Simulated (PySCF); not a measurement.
# AgF (SMILES [F][Ag]): wB97M-V/def2-TZVP (core potential)

Aim: the energy change on altering one bond length of AgF at wB97M-V/def2-TZVP (core potential), from 2 runs. The job is set up through a Python script.

The calculation is run with PySCF 2.14.0.

2 further runs of the same task are left out: 2 set aside as unsound or not needed. Runs told in other sessions of the task aren't counted.

## 1. Starting point

The species is AgF (2 atoms), meant as a singlet with charge 0. SMILES: `[F][Ag]`. The coordinates come from a PBE0-D4/def2-TZVP relaxation.

Bond lengths: F1–Ag2 1.986 Å.

## 2. The energy at wB97M-V/def2-TZVP (core potential)

File input.py:

```python
# [F][Ag]
from pyscf import gto, dft

system = gto.Mole()
system.atom = [
    ('F', (0.860000, -0.334300, 0.425600)),
    ('Ag', (-0.830500, 0.274100, -0.421500)),
]
system.basis = 'def2-tzvp'
system.verbose = 4
system.max_memory = 1860
system.charge = 0
system.ecp = {'Ag': 'def2-svp'}
system.build()

myscf = dft.RKS(system)
myscf.xc = 'wb97m-v'
myscf.conv_tol = 1e-10
myscf.nlcgrids.level = 1
myscf.grids.level = 5
myscf.kernel()
if not myscf.converged:
    myscf = myscf.newton().run(myscf.mo_coeff, myscf.mo_occ)

etot = myscf.e_tot
print('E = %.10f Eh' % etot)
```

Command:

```bash
$ OMP_NUM_THREADS=1 python input.py
```

The log of the run:

```text
PySCF version 2.14.0

[INPUT] num. atoms = 2
[INPUT] num. electrons = 28
[INPUT] charge = 0
[INPUT] spin (= nelec alpha-beta = 2S) = 0
[INPUT] symmetry False subgroup None
[INPUT] Mole.unit = angstrom
[INPUT] Symbol           X                Y                Z      unit          X                Y                Z       unit  Magmom
[INPUT]  1 F      0.860000000000  -0.334300000000   0.425600000000 AA    1.625164467126  -0.631735443442   0.804267438615 Bohr   0.0
[INPUT]  2 Ag    -0.830500000000   0.274100000000  -0.421500000000 AA   -1.569417546451   0.517973930743  -0.796519561504 Bohr   0.0

nuclear repulsion = 45.5559556734366
number of shells = 25
number of NR pGTOs = 111
number of NR cGTOs = 71
basis = def2-tzvp
ecp = {'Ag': 'def2-svp'}

******** <class 'pyscf.dft.rks.RKS'> ********
method = RKS
initial guess = minao
damping factor = 0
level_shift factor = 0
DIIS = <class 'pyscf.scf.diis.CDIIS'>
diis_start_cycle = 1
diis_space = 8
diis_damp = 0
SCF conv_tol = 1e-10
SCF conv_tol_grad = None
SCF max_cycles = 50
direct_scf = True
direct_scf_tol = 1e-13
XC library pyscf.dft.libxc version 7.0.0
    S. Lehtola, C. Steigemann, M. J.T. Oliveira, and M. A.L. Marques.,  SoftwareX 7, 1–5 (2018)
XC functionals = wb97m-v
radial grids:
    Treutler-Ahlrichs [JCP 102, 346 (1995); DOI:10.1063/1.469408] (M4) radial grids

becke partition: Becke, JCP 88, 2547 (1988); DOI:10.1063/1.454033
pruning grids: <function nwchem_prune>
grids dens level: 5
symmetrized grids: False
atomic radii adjust function: <function treutler_atomic_radii_adjust>
** Following is NLC and NLC Grids **
NLC functional = wb97m-v
radial grids:
    Treutler-Ahlrichs [JCP 102, 346 (1995); DOI:10.1063/1.469408] (M4) radial grids

becke partition: Becke, JCP 88, 2547 (1988); DOI:10.1063/1.454033
pruning grids: <function nwchem_prune>
grids dens level: 1
symmetrized grids: False
atomic radii adjust function: <function treutler_atomic_radii_adjust>
small_rho_cutoff = 0
Set gradient conv threshold to 1e-05
Initial guess from minao.
tot grids = 92072
tot grids = 13512
init E= -235.64894030102
  HOMO = -0.924690173148262  LUMO = -0.663111618321128  gap/eV = 7.11792
cycle= 1 E= -245.758009807912  delta_E= -10.1  |g|=  2.7  |ddm|= 4.73
  HOMO = 0.0263983928539765  LUMO = 0.0327109304326459  gap/eV = 0.17177
cycle= 2 E= -241.543641341856  delta_E= 4.21  |g|= 5.39  |ddm|=  4.3
  HOMO = -0.448513408899699  LUMO = -0.183086041404323  gap/eV = 7.22265
cycle= 3 E= -246.722119966316  delta_E= -5.18  |g|= 0.501  |ddm|= 3.63
  HOMO = -0.385343491042448  LUMO = -0.0601826146722502  gap/eV = 8.84808
cycle= 4 E= -246.75036764402  delta_E= -0.0282  |g|= 0.401  |ddm|= 0.495
  HOMO = -0.366479788958582  LUMO = -0.0524191965680423  gap/eV = 8.54602
cycle= 5 E= -246.77193232384  delta_E= -0.0216  |g|= 0.0542  |ddm|= 0.181
  HOMO = -0.377173404759787  LUMO = -0.0541012535942542  gap/eV = 8.79124
cycle= 6 E= -246.772447078759  delta_E= -0.000515  |g|= 0.0174  |ddm|= 0.0395
  HOMO = -0.378563414836834  LUMO = -0.0552598085489215  gap/eV = 8.79754
cycle= 7 E= -246.772504605266  delta_E= -5.75e-05  |g|= 0.00594  |ddm|= 0.0106
  HOMO = -0.379380922837282  LUMO = -0.0557750527761343  gap/eV = 8.80576
cycle= 8 E= -246.7725163026  delta_E= -1.17e-05  |g|= 0.00107  |ddm|= 0.00666
  HOMO = -0.379370127286831  LUMO = -0.0559241380580957  gap/eV = 8.80141
cycle= 9 E= -246.772517105101  delta_E= -8.03e-07  |g|= 0.000371  |ddm|= 0.00192
  HOMO = -0.37928938926894  LUMO = -0.055913809489045  gap/eV = 8.79950
cycle= 10 E= -246.772517200997  delta_E= -9.59e-08  |g|= 0.000108  |ddm|= 0.000743
  HOMO = -0.379279560150352  LUMO = -0.0559053873235733  gap/eV = 8.79946
cycle= 11 E= -246.77251722084  delta_E= -1.98e-08  |g|= 4.15e-05  |ddm|= 0.000456
  HOMO = -0.379272895942401  LUMO = -0.0559028042133392  gap/eV = 8.79935
cycle= 12 E= -246.772517223526  delta_E= -2.69e-09  |g|= 6.21e-06  |ddm|= 0.000202
  HOMO = -0.379272292047006  LUMO = -0.0559023855936154  gap/eV = 8.79934
cycle= 13 E= -246.772517223576  delta_E= -4.99e-11  |g|= 2.68e-06  |ddm|= 2.37e-05
  HOMO = -0.37927159212705  LUMO = -0.0559023397746472  gap/eV = 8.79933
Extra cycle  E= -246.772517223578  delta_E= -1.93e-12  |g|= 2.68e-06  |ddm|= 4.22e-06
converged SCF energy = -246.772517223578
E = -246.7725172236 Eh
```

Run time: 21 s. Hardware: 1 thread of Arm Neoverse V2, shared host; peak memory 0.37 GiB.

## 3. The distorted shape, same level

File input.py:

```python
from pyscf import gto, dft

mol = gto.M(
    atom=[
    ('F', (1.113589, -0.425565, 0.552672)),
    ('Ag', (-0.830500, 0.274100, -0.421500)),
],
    basis='def2-tzvp',
    charge=0,
    spin=0,
    verbose=3,
    ecp={'Ag': 'def2-svp'},
    max_memory=1860,
)

calc0 = dft.RKS(mol, xc='wb97m-v')
calc0.nlcgrids.level = 1
calc0.conv_tol = 1e-10
calc0.grids.level = 5
calc0.kernel()
if not calc0.converged:
    calc0 = calc0.newton().run(calc0.mo_coeff, calc0.mo_occ)

e_tot = calc0.e_tot
print('Final energy', e_tot)
```

Command:

```bash
$ OMP_NUM_THREADS=1 python input.py
```

The log of the run:

```text
converged SCF energy = -246.757543566744
Final energy -246.75754356674398
```

Wall time 20 s (1 thread of Arm Neoverse V2, shared host); peak memory 0.38 GiB.

## 4. What came out

At wB97M-V/def2-TZVP (core potential):

| quantity | value |
| --- | --- |
| first shape: total energy | -246.77252 Eh |
| first shape: dipole moment | 6.08 D |
| first shape: HOMO energy | -10.32 eV |
| first shape: LUMO energy | -1.52 eV |
| first shape: HOMO–LUMO gap | 8.80 eV |
| distorted shape: total energy | -246.75754 Eh |
| distorted shape: dipole moment | 7.38 D |
| distorted shape: HOMO energy | -9.92 eV |
| distorted shape: LUMO energy | -1.93 eV |
| distorted shape: HOMO–LUMO gap | 8.00 eV |
| energy change with the F1–Ag2 bond stretched from 1.986 to 2.284 Å | 0.407 eV |

What this shows: With the F1–Ag2 bond stretched from 1.986 to 2.284 Å the energy rises by 0.41 eV (9.4 kcal/mol). The first shape isn't relaxed at this level, so the change isn't measured from a minimum.
